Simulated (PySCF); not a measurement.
# TeCl: basis, grid and Hamiltonian, part 4 of 4

PySCF 2.14.0; each run moves one setting of the base script, with the edits that it forces.

### 5 Sbkjc

Variant 3 changes basis set: crenbl → sbkjc. The core potential changes with it: totals don't compare.

input.py reads:

```python
from pyscf import gto, dft
from pyscf.geomopt.geometric_solver import optimize

mol = gto.M(
    atom='Te 0 0 0; Cl 0 0 2.29',
    basis='sbkjc',
    ecp={'Te': 'sbkjc', 'Cl': 'sbkjc'},
    charge=0,
    spin=1,
    verbose=4,
)
mf = dft.UKS(mol, xc='b3pw91')
mf.kernel()
mol_eq = optimize(mf, maxsteps=30)
print('optimised geometry (angstrom)')
print(mol_eq.tostring('raw'))
print('orbital energies (hartree):', [e[max(0, n-3):n+3].round(4) for e, n in zip(mf.mo_energy, mol.nelec)])
```

On the command line:

```console
$ python input.py
```

What it wrote:

```text
[... 4 set-up lines left out, the same as in an earlier log ...]
[INPUT] num. electrons = 13
[... 8 set-up lines left out, the same as in an earlier log ...]
nuclear repulsion = 9.70543356272489
number of shells = 8
number of NR pGTOs = 36
number of NR cGTOs = 16
basis = sbkjc
ecp = {'Te': 'sbkjc', 'Cl': 'sbkjc'}
[... 15 set-up lines left out, the same as in an earlier log ...]
number electrons alpha = 7  beta = 6
[... 15 set-up lines left out, the same as in an earlier log ...]
init E= -22.2756672660982
[... the frontier-level lines of each cycle are left out ...]

cycle= 1 E= -22.7172754200904  delta_E= -0.442  |g|= 0.564  |ddm|= 2.37
cycle= 2 E= -22.692709717788  delta_E= 0.0246  |g|= 0.544  |ddm|= 1.56
cycle= 3 E= -22.9879819132446  delta_E= -0.295  |g|= 0.035  |ddm|= 0.971
cycle= 4 E= -22.9895177226527  delta_E= -0.00154  |g|= 0.0219  |ddm|= 0.119
cycle= 5 E= -22.9900397083442  delta_E= -0.000522  |g|= 0.00342  |ddm|= 0.0399
cycle= 6 E= -22.9900606054282  delta_E= -2.09e-05  |g|= 0.000456  |ddm|= 0.0109
cycle= 7 E= -22.9900611288969  delta_E= -5.23e-07  |g|= 0.000105  |ddm|= 0.0019
cycle= 8 E= -22.9900611621128  delta_E= -3.32e-08  |g|= 1.5e-05  |ddm|= 0.000493
cycle= 9 E= -22.9900611631403  delta_E= -1.03e-09  |g|= 1.89e-06  |ddm|= 9.79e-05
cycle= 10 E= -22.9900611631548  delta_E= -1.45e-11  |g|= 2.66e-07  |ddm|= 1.27e-05
Extra cycle  E= -22.9900611631547  delta_E= 1.42e-14  |g|= 3.6e-07  |ddm|= 1.04e-06
converged SCF energy = -22.9900611631547  <S^2> = 0.75082314  2S+1 = 2.000823
Create scanner for <class 'pyscf.grad.uks.Gradients'>
Create scanner for <class 'pyscf.dft.uks.UKS'>
input.py

Current date and time:

#|     Arguments passed to driver run_optimizer():      |#
logIni                    <dir>
maxiter                   30
----------------------------------------------------------
Custom engine selected.
Bonds will be generated from interatomic distances less than 1.20 times sum of covalent radii
6 internal coordinates being used (instead of 6 Cartesians)
Internal coordinate system (atoms numbered from 1):
Distance 1-2
Translation-X 1-2
Translation-Y 1-2
Translation-Z 1-2
Rotation-A 1-2
Rotation-B 1-2
Rotation-C 1-2
> ===== Optimization Info: ====
> Job type: Energy minimization
> Maximum number of optimization cycles: 30
> Initial / maximum trust radius (Angstrom): 0.100 / 0.300
> Convergence Criteria:
> Will converge when all 5 criteria are reached:
>  |Delta-E| < 1.00e-06
>  RMS-Grad  < 3.00e-04
>  Max-Grad  < 4.50e-04
>  RMS-Disp  < 1.20e-03
>  Max-Disp  < 1.80e-03
> === End Optimization Info ===

Geometry optimization cycle 1
Cartesian coordinates (Angstrom)
 Atom        New coordinates             dX        dY        dZ
  Te   0.000000   0.000000   0.000000    0.000000  0.000000  0.000000
  Cl   0.000000   0.000000   2.290000    0.000000  0.000000  0.000000

WARN: Mole.unit (angstrom) is changed to Bohr

New geometry
   1 Te     0.000000000000   0.000000000000   0.000000000000 AA    0.000000000000   0.000000000000   0.000000000000 Bohr
   2 Cl     0.000000000000   0.000000000000   2.290000000000 AA    0.000000000000   0.000000000000   4.327472825254 Bohr

******** <class 'pyscf.scf.hf.UKS_Scanner'> ********
method = UKS_Scanner
initial guess = minao
damping factor = 0
level_shift factor = 0
DIIS = <class 'pyscf.scf.diis.CDIIS'>
diis_start_cycle = 1
diis_space = 8
diis_damp = 0
SCF conv_tol = 1e-09
SCF conv_tol_grad = None
SCF max_cycles = 50
direct_scf = True
direct_scf_tol = 1e-13
number electrons alpha = 7  beta = 6
XC library pyscf.dft.libxc version 7.0.0
    S. Lehtola, C. Steigemann, M. J.T. Oliveira, and M. A.L. Marques.,  SoftwareX 7, 1–5 (2018)
XC functionals = b3pw91
    A. D. Becke.,  J. Chem. Phys. 98, 5648 (1993)
radial grids:
    Treutler-Ahlrichs [JCP 102, 346 (1995); DOI:10.1063/1.469408] (M4) radial grids

becke partition: Becke, JCP 88, 2547 (1988); DOI:10.1063/1.454033
pruning grids: <function nwchem_prune>
grids dens level: 3
symmetrized grids: False
atomic radii adjust function: <function treutler_atomic_radii_adjust>
small_rho_cutoff = 0
Set gradient conv threshold to 3.16228e-05
tot grids = 40840
init E= -22.9900611631547
cycle= 1 E= -22.9900611631546  delta_E= 1.49e-13  |g|= 5.42e-07  |ddm|= 1.36e-06
Extra cycle  E= -22.9900611631542  delta_E= 3.62e-13  |g|= 8.19e-07  |ddm|= 2.03e-06
converged SCF energy = -22.9900611631542  <S^2> = 0.75082314  2S+1 = 2.000823

******** <class 'pyscf.grad.rhf.Gradients_Scanner'> for <class 'pyscf.scf.hf.UKS_Scanner'> ********
unit = Eh/Bohr
grid_response = False
--------------- UKS_Scanner gradients ---------------
         x                y                z
0 Te     0.0000000000     0.0000000000     0.0607911221
1 Cl    -0.0000000000    -0.0000000000    -0.0607851363
----------------------------------------------
cycle 1: E = -22.9900611632  dE = -22.9901  norm(grad) = 0.0859674
Step    0 : Gradient = 6.079e-02/6.079e-02 (rms/max) Energy = -22.9900611632
Hessian Eigenvalues: 5.00000e-02 5.00000e-02 5.00000e-02 ... 5.00000e-02 5.00000e-02 1.50324e-01

Geometry optimization cycle 2
Cartesian coordinates (Angstrom)
 Atom        New coordinates             dX        dY        dZ
  Te  -0.000000  -0.000000  -0.107058   -0.000000 -0.000000 -0.107058
  Cl   0.000000   0.000000   2.396931    0.000000  0.000000  0.106931
New geometry
   1 Te    -0.000000000000  -0.000000000000  -0.107058032442 AA   -0.000000000000  -0.000000000000  -0.202310360750 Bohr
   2 Cl     0.000000000000   0.000000000000   2.396931330080 AA    0.000000000000   0.000000000000   4.529543753240 Bohr

******** <class 'pyscf.scf.hf.UKS_Scanner'> ********
method = UKS_Scanner
initial guess = minao
damping factor = 0
level_shift factor = 0
DIIS = <class 'pyscf.scf.diis.CDIIS'>
diis_start_cycle = 1
diis_space = 8
diis_damp = 0
SCF conv_tol = 1e-09
SCF conv_tol_grad = None
SCF max_cycles = 50
direct_scf = True
direct_scf_tol = 1e-13
number electrons alpha = 7  beta = 6
XC library pyscf.dft.libxc version 7.0.0
    S. Lehtola, C. Steigemann, M. J.T. Oliveira, and M. A.L. Marques.,  SoftwareX 7, 1–5 (2018)
XC functionals = b3pw91
    A. D. Becke.,  J. Chem. Phys. 98, 5648 (1993)
radial grids:
    Treutler-Ahlrichs [JCP 102, 346 (1995); DOI:10.1063/1.469408] (M4) radial grids

becke partition: Becke, JCP 88, 2547 (1988); DOI:10.1063/1.454033
pruning grids: <function nwchem_prune>
grids dens level: 3
symmetrized grids: False
atomic radii adjust function: <function treutler_atomic_radii_adjust>
small_rho_cutoff = 0
Set gradient conv threshold to 3.16228e-05
tot grids = 40840
init E= -22.9747247801784
cycle= 1 E= -22.9985364221479  delta_E= -0.0238  |g|= 0.0257  |ddm|= 0.149
cycle= 2 E= -22.9982511579243  delta_E= 0.000285  |g|= 0.0336  |ddm|= 0.0982
cycle= 3 E= -22.9993591123697  delta_E= -0.00111  |g|= 0.00786  |ddm|= 0.0601
cycle= 4 E= -22.9994165606968  delta_E= -5.74e-05  |g|= 0.00048  |ddm|= 0.0111
cycle= 5 E= -22.9994174057656  delta_E= -8.45e-07  |g|= 0.000178  |ddm|= 0.00201
cycle= 6 E= -22.9994175712537  delta_E= -1.65e-07  |g|= 4.32e-05  |ddm|= 0.0012
cycle= 7 E= -22.9994175800754  delta_E= -8.82e-09  |g|= 1.07e-05  |ddm|= 0.000263
cycle= 8 E= -22.9994175806931  delta_E= -6.18e-10  |g|= 3.64e-06  |ddm|= 7.54e-05
Extra cycle  E= -22.999417580677  delta_E= 1.61e-11  |g|= 5.98e-06  |ddm|= 1.61e-05
converged SCF energy = -22.999417580677  <S^2> = 0.75171959  2S+1 = 2.0017189

******** <class 'pyscf.grad.rhf.Gradients_Scanner'> for <class 'pyscf.scf.hf.UKS_Scanner'> ********
unit = Eh/Bohr
grid_response = False
--------------- UKS_Scanner gradients ---------------
         x                y                z
0 Te     0.0000000000    -0.0000000000    -0.0055694672
1 Cl     0.0000000000     0.0000000000     0.0055752107
----------------------------------------------
cycle 2: E = -22.9994175807  dE = -0.00935642  norm(grad) = 0.00788048
Step    1 : Displace = 1.070e-01/1.070e-01 (rms/max) Trust = 1.000e-01 (=) Grad = 5.572e-03/5.575e-03 (rms/max) E (change) = -22.9994175807 (-9.356e-03) Quality = 0.761
Hessian Eigenvalues: 5.00000e-02 5.00000e-02 5.00000e-02 ... 5.00000e-02 5.00000e-02 1.64104e-01

Geometry optimization cycle 3
Cartesian coordinates (Angstrom)
 Atom        New coordinates             dX        dY        dZ
  Te  -0.000000   0.000000  -0.098129    0.000000  0.000000  0.008929
  Cl  -0.000000  -0.000000   2.387891   -0.000000 -0.000000 -0.009040
New geometry
   1 Te    -0.000000000000   0.000000000000  -0.098129292204 AA   -0.000000000000   0.000000000000  -0.185437487062 Bohr
   2 Cl    -0.000000000000  -0.000000000000   2.387891226229 AA   -0.000000000000  -0.000000000000   4.512460432825 Bohr

******** <class 'pyscf.scf.hf.UKS_Scanner'> ********
method = UKS_Scanner
initial guess = minao
damping factor = 0
level_shift factor = 0
DIIS = <class 'pyscf.scf.diis.CDIIS'>
diis_start_cycle = 1
diis_space = 8
diis_damp = 0
SCF conv_tol = 1e-09
SCF conv_tol_grad = None
SCF max_cycles = 50
direct_scf = True
direct_scf_tol = 1e-13
number electrons alpha = 7  beta = 6
XC library pyscf.dft.libxc version 7.0.0
    S. Lehtola, C. Steigemann, M. J.T. Oliveira, and M. A.L. Marques.,  SoftwareX 7, 1–5 (2018)
XC functionals = b3pw91
    A. D. Becke.,  J. Chem. Phys. 98, 5648 (1993)
radial grids:
    Treutler-Ahlrichs [JCP 102, 346 (1995); DOI:10.1063/1.469408] (M4) radial grids

becke partition: Becke, JCP 88, 2547 (1988); DOI:10.1063/1.454033
pruning grids: <function nwchem_prune>
grids dens level: 3
symmetrized grids: False
atomic radii adjust function: <function treutler_atomic_radii_adjust>
small_rho_cutoff = 0
Set gradient conv threshold to 3.16228e-05
tot grids = 40840
init E= -23.0019409706247
cycle= 1 E= -22.9995392009887  delta_E= 0.0024  |g|= 0.0021  |ddm|= 0.0109
cycle= 2 E= -22.9995380939664  delta_E= 1.11e-06  |g|= 0.00258  |ddm|= 0.00763
cycle= 3 E= -22.9995444078402  delta_E= -6.31e-06  |g|= 0.000633  |ddm|= 0.00465
cycle= 4 E= -22.9995447990413  delta_E= -3.91e-07  |g|= 3.72e-05  |ddm|= 0.000962
cycle= 5 E= -22.9995448055544  delta_E= -6.51e-09  |g|= 1.84e-05  |ddm|= 0.000183
cycle= 6 E= -22.9995448069875  delta_E= -1.43e-09  |g|= 4.53e-06  |ddm|= 0.000111
cycle= 7 E= -22.99954480706  delta_E= -7.25e-11  |g|= 9.36e-07  |ddm|= 2.31e-05
Extra cycle  E= -22.9995448070638  delta_E= -3.74e-12  |g|= 3.63e-07  |ddm|= 4.09e-06
converged SCF energy = -22.9995448070638  <S^2> = 0.75159088  2S+1 = 2.0015902

******** <class 'pyscf.grad.rhf.Gradients_Scanner'> for <class 'pyscf.scf.hf.UKS_Scanner'> ********
unit = Eh/Bohr
grid_response = False
--------------- UKS_Scanner gradients ---------------
         x                y                z
0 Te     0.0000000000     0.0000000000    -0.0018704583
1 Cl    -0.0000000000     0.0000000000     0.0018759137
----------------------------------------------
cycle 3: E = -22.9995448071  dE = -0.000127226  norm(grad) = 0.00264909
Step    2 : Displace = 8.984e-03/8.984e-03 (rms/max) Trust = 1.414e-01 (+) Grad = 1.873e-03/1.876e-03 (rms/max) E (change) = -22.9995448071 (-1.272e-04) Quality = 1.345
Hessian Eigenvalues: 4.99995e-02 5.00000e-02 5.00000e-02 ... 5.00000e-02 5.00000e-02 1.08940e-01

Geometry optimization cycle 4
Cartesian coordinates (Angstrom)
 Atom        New coordinates             dX        dY        dZ
  Te  -0.000000   0.000000  -0.093664   -0.000000  0.000000  0.004465
  Cl   0.000000  -0.000000   2.383257    0.000000 -0.000000 -0.004634
New geometry
   1 Te    -0.000000000000   0.000000000000  -0.093664091393 AA   -0.000000000000   0.000000000000  -0.176999480439 Bohr
   2 Cl     0.000000000000  -0.000000000000   2.383257244694 AA    0.000000000000  -0.000000000000   4.503703476856 Bohr

******** <class 'pyscf.scf.hf.UKS_Scanner'> ********
method = UKS_Scanner
initial guess = minao
damping factor = 0
level_shift factor = 0
DIIS = <class 'pyscf.scf.diis.CDIIS'>
diis_start_cycle = 1
diis_space = 8
diis_damp = 0
SCF conv_tol = 1e-09
SCF conv_tol_grad = None
SCF max_cycles = 50
direct_scf = True
direct_scf_tol = 1e-13
number electrons alpha = 7  beta = 6
XC library pyscf.dft.libxc version 7.0.0
    S. Lehtola, C. Steigemann, M. J.T. Oliveira, and M. A.L. Marques.,  SoftwareX 7, 1–5 (2018)
XC functionals = b3pw91
    A. D. Becke.,  J. Chem. Phys. 98, 5648 (1993)
radial grids:
    Treutler-Ahlrichs [JCP 102, 346 (1995); DOI:10.1063/1.469408] (M4) radial grids

becke partition: Becke, JCP 88, 2547 (1988); DOI:10.1063/1.454033
pruning grids: <function nwchem_prune>
grids dens level: 3
symmetrized grids: False
atomic radii adjust function: <function treutler_atomic_radii_adjust>
small_rho_cutoff = 0
Set gradient conv threshold to 3.16228e-05
tot grids = 40840
init E= -23.0007788524628
cycle= 1 E= -22.9995586868224  delta_E= 0.00122  |g|= 0.00106  |ddm|= 0.0056
cycle= 2 E= -22.9995584486465  delta_E= 2.38e-07  |g|= 0.00129  |ddm|= 0.00386
cycle= 3 E= -22.9995600263718  delta_E= -1.58e-06  |g|= 0.000322  |ddm|= 0.00234
cycle= 4 E= -22.9995601269003  delta_E= -1.01e-07  |g|= 1.86e-05  |ddm|= 0.000487
cycle= 5 E= -22.9995601284662  delta_E= -1.57e-09  |g|= 9.04e-06  |ddm|= 8.95e-05
cycle= 6 E= -22.9995601288044  delta_E= -3.38e-10  |g|= 2.21e-06  |ddm|= 5.36e-05
Extra cycle  E= -22.9995601288108  delta_E= -6.41e-12  |g|= 2.89e-06  |ddm|= 1.01e-05
converged SCF energy = -22.9995601288108  <S^2> = 0.75153111  2S+1 = 2.0015305

******** <class 'pyscf.grad.rhf.Gradients_Scanner'> for <class 'pyscf.scf.hf.UKS_Scanner'> ********
unit = Eh/Bohr
grid_response = False
--------------- UKS_Scanner gradients ---------------
         x                y                z
0 Te     0.0000000000     0.0000000000     0.0001083676
1 Cl    -0.0000000000     0.0000000000    -0.0001030264
----------------------------------------------
cycle 4: E = -22.9995601288  dE = -1.53217e-05  norm(grad) = 0.000149526
Step    3 : Displace = 4.550e-03/4.550e-03 (rms/max) Trust = 2.000e-01 (+) Grad = 1.057e-04/1.084e-04 (rms/max) E (change) = -22.9995601288 (-1.532e-05) Quality = 0.951
Hessian Eigenvalues: 4.99957e-02 5.00000e-02 5.00000e-02 ... 5.00000e-02 5.00000e-02 1.15092e-01

Geometry optimization cycle 5
Cartesian coordinates (Angstrom)
 Atom        New coordinates             dX        dY        dZ
  Te  -0.000000   0.000000  -0.093959   -0.000000  0.000000 -0.000295
  Cl   0.000000  -0.000000   2.383448    0.000000 -0.000000  0.000191
New geometry
   1 Te    -0.000000000000   0.000000000000  -0.093959073169 AA   -0.000000000000   0.000000000000  -0.177556915207 Bohr
   2 Cl     0.000000000000  -0.000000000000   2.383448047911 AA    0.000000000000  -0.000000000000   4.504064042682 Bohr

******** <class 'pyscf.scf.hf.UKS_Scanner'> ********
method = UKS_Scanner
initial guess = minao
damping factor = 0
level_shift factor = 0
DIIS = <class 'pyscf.scf.diis.CDIIS'>
diis_start_cycle = 1
diis_space = 8
diis_damp = 0
SCF conv_tol = 1e-09
SCF conv_tol_grad = None
SCF max_cycles = 50
direct_scf = True
direct_scf_tol = 1e-13
number electrons alpha = 7  beta = 6
XC library pyscf.dft.libxc version 7.0.0
    S. Lehtola, C. Steigemann, M. J.T. Oliveira, and M. A.L. Marques.,  SoftwareX 7, 1–5 (2018)
XC functionals = b3pw91
    A. D. Becke.,  J. Chem. Phys. 98, 5648 (1993)
radial grids:
    Treutler-Ahlrichs [JCP 102, 346 (1995); DOI:10.1063/1.469408] (M4) radial grids

becke partition: Becke, JCP 88, 2547 (1988); DOI:10.1063/1.454033
pruning grids: <function nwchem_prune>
grids dens level: 3
symmetrized grids: False
atomic radii adjust function: <function treutler_atomic_radii_adjust>
small_rho_cutoff = 0
Set gradient conv threshold to 3.16228e-05
tot grids = 40840
init E= -22.9994953884835
cycle= 1 E= -22.99956017085  delta_E= -6.48e-05  |g|= 6.01e-05  |ddm|= 0.000304
cycle= 2 E= -22.9995601692547  delta_E= 1.6e-09  |g|= 7.81e-05  |ddm|= 0.000223
cycle= 3 E= -22.999560175126  delta_E= -5.87e-09  |g|= 1.58e-05  |ddm|= 0.000136
cycle= 4 E= -22.9995601753694  delta_E= -2.43e-10  |g|= 9.21e-07  |ddm|= 2.42e-05
Extra cycle  E= -22.9995601753727  delta_E= -3.27e-12  |g|= 5.48e-07  |ddm|= 3.9e-06
converged SCF energy = -22.9995601753727  <S^2> = 0.75153351  2S+1 = 2.0015329

******** <class 'pyscf.grad.rhf.Gradients_Scanner'> for <class 'pyscf.scf.hf.UKS_Scanner'> ********
unit = Eh/Bohr
grid_response = False
--------------- UKS_Scanner gradients ---------------
         x                y                z
0 Te     0.0000000000     0.0000000000     0.0000008825
1 Cl     0.0000000000     0.0000000000     0.0000044623
----------------------------------------------
cycle 5: E = -22.9995601754  dE = -4.65619e-08  norm(grad) = 4.54873e-06
Step    4 : Displace = 2.429e-04/2.429e-04 (rms/max) Trust = 2.828e-01 (+) Grad = 3.216e-06/4.462e-06 (rms/max) E (change) = -22.9995601754 (-4.656e-08) Quality = 0.955
Hessian Eigenvalues: 4.99957e-02 5.00000e-02 5.00000e-02 ... 5.00000e-02 5.00000e-02 1.15092e-01
Converged! =D

    #| If this code has benefited your research, please support us by citing: |#
    #| Wang, L.-P.; Song, C.C. (2016) "Geometry optimization made simple with |#
    #| translation and rotation coordinates", J. Chem, Phys. 144, 214108.     |#
    #|                                     |#
optimised geometry (angstrom)
Te         -0.00000000        0.00000000       -0.09395907
Cl          0.00000000       -0.00000000        2.38344805
orbital energies (hartree): [array([-0.3638, -0.275 , -0.2418, -0.107 ,  0.1634,  0.1654]), array([-0.3607, -0.3569, -0.2309, -0.1742, -0.0955,  0.1711])]
```

Wall time 6.4 s (1 thread, shared host).

Outcome: at the starting geometry E(SCF) = -22.990061 Eh, 10 cycles, ⟨S²⟩ = 0.751, optimised bond 2.477 Å in 5 steps; the optimisation lowers the energy by 0.258 eV.

Step by step:

```csv
step,energy from step 1 (hartree)
1,0.000000
2,-0.009356
3,-0.009484
4,-0.009499
5,-0.009499
```

The bond:

```csv
bond,before (Å),after (Å),change (Å)
Te1–Cl2,2.290,2.477,+0.187
```

### 6 Comparison

The summary covers parts 1 to 4.

```csv
run,E(SCF) (hartree),from base (eV),cycles,"gap, α spin (eV)",functions,after the SCF
base,-111.266893,0,11,3.63,48,"bond 2.455 Å, -0.190 eV"
core potential off (poor choice),-1874.841986,not comparable,11,2.18,48,"bond 2.687 Å, -4.380 eV"
"x2c-svpall (core potential off, X2C on)",-7254.715372,not comparable,9,3.86,54,"bond 2.358 Å, -0.037 eV"
sbkjc,-22.990061,not comparable,10,3.67,16,"bond 2.477 Å, -0.258 eV"
```

SCF columns refer to the geometry typed in the script.

Wall time on 1 thread, shared host, start-up included: base 14 s; core potential off (poor choice) 18 s; x2c-svpall (core potential off, X2C on) 35 s; sbkjc 6.4 s.

In words: Rows marked «poor choice» come from settings spoiled on purpose.
